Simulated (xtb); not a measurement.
# HBr (hydrogen bromide): GFN2-xTB

We compute a structure relaxation of HBr (hydrogen bromide). 

The calculation is run with xtb 6.7.1 later snapshot.

**The experiment to reproduce.**

From NIST CCCBDB, for the gas: dipole moment 0.83 D; mean polarisability 24.4 bohr³.

Huber and Herzberg, Constants of Diatomic Molecules quotes, for the gas: bond length 1.41444 Å.

The results are compared with them further down.

## (1) The structure to begin with

HBr: 2 atoms, total charge 0, spin state singlet. SMILES: `Br`. The coordinates come from a GFN2-xTB relaxation. The run starts from this shape.

Bond lengths: Br1–H2 1.401 Å.

## (2) A geometry optimisation at GFN2-xTB

geom.xyz reads:

```xyz
2
BrH
Br    -0.59490     0.21495    -0.30084
H      0.59490    -0.21495     0.30084
```

On the command line:

```bash
$ xtb geom.xyz --opt vtight --gfn 2 | tee geom.out
```

What it wrote:

```text
* xtb version 6.7.1
   ID    Z sym.   atoms
    1   35 Br     1
    2    1 H      2

           -------------------------------------------------
          |                Calculation Setup                |
           -------------------------------------------------

          program call               : xtb geom.xyz --opt vtight --gfn 2
          coordinate file            : geom.xyz
          omp threads                :                     1

           -------------------------------------------------
          |                 G F N 2 - x T B                 |
           -------------------------------------------------

      * Hamiltonian:
        H0-scaling (s, p, d)           1.850000    2.230000    2.230000
        zeta-weighting                 0.500000
      * Dispersion:
        s8                             2.700000
        a1                             0.520000
        a2                             5.000000
        s9                             5.000000
      * Repulsion:
        kExp                           1.500000    1.000000
        rExp                           1.000000
      * Coulomb:
        alpha                          2.000000
        third order                    shell-resolved
        anisotropic                    true
        a3                             3.000000
        a5                             4.000000
        cn-shift                       1.200000
        cn-exp                         4.000000
        max-rad                        5.000000

          ...................................................
          :                      SETUP                      :
          :.................................................:
          :  # basis functions                  11          :
          :  # atomic orbitals                  10          :
          :  # shells                            4          :
          :  # electrons                         8          :
          :  max. iterations                   250          :
          :  Hamiltonian                  GFN2-xTB          :
          :  restarted?                      false          :
          :  GBSA solvation                  false          :
          :  PC potential                    false          :
          :  electronic temp.          300.0000000     K    :
          :  accuracy                    1.0000000          :
          :  -> integral cutoff          0.2500000E+02      :
          :  -> integral neglect         0.1000000E-07      :
          :  -> SCF convergence          0.1000000E-05 Eh   :
          :  -> wf. convergence          0.1000000E-03 e    :
          :  Broyden damping             0.4000000          :
          :  net charge                          0          :
          :  unpaired electrons                  0          :
          ...................................................

 iter      E             dE          RMSdq      gap      omega  full diag
   1     -4.5952715 -0.459527E+01  0.510E+00    7.65       0.0  T
   2     -4.5975002 -0.222866E-02  0.306E+00    7.35       1.0  T
   3     -4.5979011 -0.400971E-03  0.533E-01    7.07       1.0  T
[... 5 lines of this table left out ...]
   9     -4.5980185 -0.103831E-09  0.631E-06    7.08   11199.5  T

   *** convergence criteria satisfied after 9 iterations ***

         #    Occupation            Energy/Eh            Energy/eV
      -------------------------------------------------------------
         1        2.0000           -0.8442848             -22.9742
         2        2.0000           -0.5198582             -14.1461
         3        2.0000           -0.4279391             -11.6448
[... 6 lines of this table left out ...]
        10                          0.7236509              19.6915
      -------------------------------------------------------------
                  HL-Gap            0.2601120 Eh            7.0780 eV
             Fermi-level           -0.2978830 Eh           -8.1058 eV

 SCC (total)                   0 d,  0 h,  0 min,  0.002 sec
 SCC setup                      ...        0 min,  0.000 sec (  4.610%)
 Dispersion                     ...        0 min,  0.000 sec (  3.072%)
 classical contributions        ...        0 min,  0.000 sec (  0.345%)
 integral evaluation            ...        0 min,  0.000 sec ( 11.228%)
 iterations                     ...        0 min,  0.001 sec ( 67.148%)
 molecular gradient             ...        0 min,  0.000 sec (  6.718%)
 printout                       ...        0 min,  0.000 sec (  6.010%)

         :::::::::::::::::::::::::::::::::::::::::::::::::::::
         ::                     SUMMARY                     ::
         :::::::::::::::::::::::::::::::::::::::::::::::::::::
         :: total energy              -4.588717501297 Eh    ::
         :: gradient norm              0.000398084557 Eh/a0 ::
         :: HOMO-LUMO gap              7.078008416536 eV    ::
         ::.................................................::
         :: SCC energy                -4.598018542693 Eh    ::
         :: -> isotropic ES            0.009316149244 Eh    ::
         :: -> anisotropic ES          0.002042900661 Eh    ::
         :: -> anisotropic XC          0.001177141661 Eh    ::
         :: -> dispersion             -0.000131518848 Eh    ::
         :: repulsion energy           0.009301041396 Eh    ::
         :: add. restraining           0.000000000000 Eh    ::
         :: total charge               0.000000000000 e     ::
         :::::::::::::::::::::::::::::::::::::::::::::::::::::

[... 19 lines left out ...]
          :   energy convergence         0.1000000E-06 Eh   :
          :   grad. convergence          0.2000000E-03 Eh/α :
[... 24 lines left out ...]
 * total energy  :    -4.5887175 Eh     change       -0.1776357E-14 Eh
[... 17 lines left out ...]
 * total energy  :    -4.5887177 Eh     change       -0.1903669E-06 Eh
[... 14 lines left out ...]
 * total energy  :    -4.5887177 Eh     change       -0.1597922E-10 Eh
[... 4 lines left out ...]
   *** GEOMETRY OPTIMIZATION CONVERGED AFTER 3 ITERATIONS ***
[... 2 lines left out ...]
 total energy gain   :        -0.0000002 Eh       -0.0001 kcal/mol
[... 15 lines left out ...]
 final structure:
[... 18 lines left out ...]
          |                Final Singlepoint                |
[... 18 lines left out ...]
          :  -> SCF convergence          0.1000000E-05 Eh   :
          :  -> wf. convergence          0.1000000E-03 e    :
[... 5 lines left out ...]
 iter      E             dE          RMSdq      gap      omega  full diag
   1     -4.5979621 -0.459796E+01  0.913E-06    7.07       0.0  T
   2     -4.5979621 -0.124345E-13  0.759E-06    7.07    9314.3  T
   3     -4.5979621 -0.150990E-13  0.318E-06    7.07   22261.6  T

   *** convergence criteria satisfied after 3 iterations ***

         #    Occupation            Energy/Eh            Energy/eV
      -------------------------------------------------------------
         1        2.0000           -0.8442773             -22.9740
         2        2.0000           -0.5198186             -14.1450
         3        2.0000           -0.4279258             -11.6445
[... 6 lines of this table left out ...]
        10                          0.7216041              19.6358
      -------------------------------------------------------------
                  HL-Gap            0.2598736 Eh            7.0715 eV
             Fermi-level           -0.2979890 Eh           -8.1087 eV

 SCC (total)                   0 d,  0 h,  0 min,  0.000 sec
 SCC setup                      ...        0 min,  0.000 sec (  9.522%)
 Dispersion                     ...        0 min,  0.000 sec (  1.640%)
 classical contributions        ...        0 min,  0.000 sec (  0.866%)
 integral evaluation            ...        0 min,  0.000 sec ( 26.836%)
 iterations                     ...        0 min,  0.000 sec ( 35.423%)
 molecular gradient             ...        0 min,  0.000 sec ( 15.099%)
 printout                       ...        0 min,  0.000 sec (  8.085%)

         :::::::::::::::::::::::::::::::::::::::::::::::::::::
         ::                     SUMMARY                     ::
         :::::::::::::::::::::::::::::::::::::::::::::::::::::
         :: total energy              -4.588717691680 Eh    ::
         :: gradient norm              0.000000015939 Eh/a0 ::
         :: HOMO-LUMO gap              7.071519998721 eV    ::
         ::.................................................::
         :: SCC energy                -4.597962086440 Eh    ::
         :: -> isotropic ES            0.009313407322 Eh    ::
         :: -> anisotropic ES          0.002039263200 Eh    ::
         :: -> anisotropic XC          0.001183897628 Eh    ::
         :: -> dispersion             -0.000131548428 Eh    ::
         :: repulsion energy           0.009244394759 Eh    ::
         :: add. restraining           0.000000000000 Eh    ::
         :: total charge               0.000000000000 e     ::
         :::::::::::::::::::::::::::::::::::::::::::::::::::::

           -------------------------------------------------
          |                Property Printout                |
           -------------------------------------------------

    * Orbital Energies and Occupations

         #    Occupation            Energy/Eh            Energy/eV
      -------------------------------------------------------------
         1        2.0000           -0.8442773             -22.9740
         2        2.0000           -0.5198186             -14.1450
         3        2.0000           -0.4279258             -11.6445
[... 6 lines of this table left out ...]
        10                          0.7216041              19.6358
      -------------------------------------------------------------
                  HL-Gap            0.2598736 Eh            7.0715 eV
             Fermi-level           -0.2979890 Eh           -8.1087 eV

     #   Z          covCN         q      C6AA      α(0)
     1  35          0.872    -0.267   192.380    22.363
     2   1          0.872     0.267     0.817     1.416

 Mol. C6AA /au·bohr⁶  :        218.268265
 Mol. C8AA /au·bohr⁸  :      12866.987161
 Mol. α(0) /au        :         23.778690

Wiberg/Mayer (AO) data.
largest (>0.10) Wiberg bond orders for each atom

 ---------------------------------------------------------------------------
     #   Z sym  total        # sym  WBO       # sym  WBO       # sym  WBO
 ---------------------------------------------------------------------------
     1  35      0.928 --     2      0.928
     2   1      0.928 --     1      0.928
 ---------------------------------------------------------------------------

Topologies differ in total number of bonds
Writing topology from bond orders to xtbtopo.mol

molecular dipole:
                 x           y           z       tot (Debye)
 q only:        0.602      -0.217       0.304
   full:        0.856      -0.309       0.433       2.561
molecular quadrupole (traceless):
                xx          xy          yy          xz          yz          zz
 q only:        0.000      -0.000      -0.000       0.000      -0.000      -0.000
  q+dip:       -0.172       0.116       0.106      -0.162       0.058       0.066
   full:        0.275      -0.184      -0.169       0.258      -0.093      -0.105

           -------------------------------------------------
          |                Geometry Summary                 |
           -------------------------------------------------

      molecular mass/u    :       80.9114685
   center of mass at/Å    :       -0.5803750       0.2097018      -0.2934947
  moments of inertia/u·Å² :       -0.1338705E-15   0.1955398E+01   0.1955398E+01
rotational constants/cm⁻¹ :       -0.1259250E+18   0.8621075E+01   0.8621075E+01

 * 1 selected distances

     #   Z          #   Z                                           value/Å
     1  35          2   1                                         1.4015937 (max)

 * 1 distinct bonds (by element types)

   Z      Z             #   av. dist./Å        max./Å        min./Å
   1 H   35 Br          1     1.4015937     1.4015937     1.4015937

optimized geometry written to: xtbopt.xyz

           -------------------------------------------------
          | TOTAL ENERGY               -4.588717691680 Eh   |
          | GRADIENT NORM               0.000000015939 Eh/α |
          | HOMO-LUMO GAP               7.071519998721 eV   |
           -------------------------------------------------

------------------------------------------------------------------------
------------------------------------------------------------------------
 total:
 * wall-time:     0 d,  0 h,  0 min,  0.014 sec
 *  cpu-time:     0 d,  0 h,  0 min,  0.014 sec
 * ratio c/w:     1.000 speedup
 SCF:
 * wall-time:     0 d,  0 h,  0 min,  0.002 sec
 *  cpu-time:     0 d,  0 h,  0 min,  0.002 sec
 * ratio c/w:     1.000 speedup
 ANC optimizer:
 * wall-time:     0 d,  0 h,  0 min,  0.003 sec
 *  cpu-time:     0 d,  0 h,  0 min,  0.003 sec
 * ratio c/w:     1.000 speedup
```

Standard error:

```text
normal termination of xtb
```

It also wrote xtbopt.xyz:

```text
2
 energy: -4.588717691680 gnorm: 0.000000015939 xtb: 6.7.1
Br          -0.59520423927600        0.21505992810956       -0.30099385332626
H            0.59520423927600       -0.21505992810956        0.30099385332626
```

It took 0.03 s on 1 thread of Arm Neoverse N1, shared host.

The path in brief:

```
step  energy from the first frame kept (eV)
   0                                 0.0000
   1                                 0.0000
   2                                 0.0000
```

## (3) What came out

At GFN2-xTB:

| quantity | value |
| --- | --- |
| total energy at the end | -4.58872 Eh |
| dipole moment | 2.56 D |
| HOMO energy | -11.64 eV |
| LUMO energy | -4.57 eV |
| HOMO–LUMO gap | 7.07 eV |
| bond length | 1.402 Å |
| dispersion energy | -0.35 kJ/mol |
| mean polarisability (D4 model) | 23.8 bohr³ |

What this shows: At the final geometry: Bond lengths: Br1–H2 1.402 Å. The optimisation took 3 steps and changed the energy by -0.000 eV. The measured dipole moment is 0.83 D (NIST CCCBDB); the computed value is 1.73 D (209 %) too high. The measured mean polarisability is 24.4 bohr³ (NIST CCCBDB); the computed value is 0.6 bohr³ (2.5 %) too low. Experiment gives 1.414 Å for the bond length (Huber and Herzberg, Constants of Diatomic Molecules), so the computed value is 0.013 Å (0.9 %) too low.
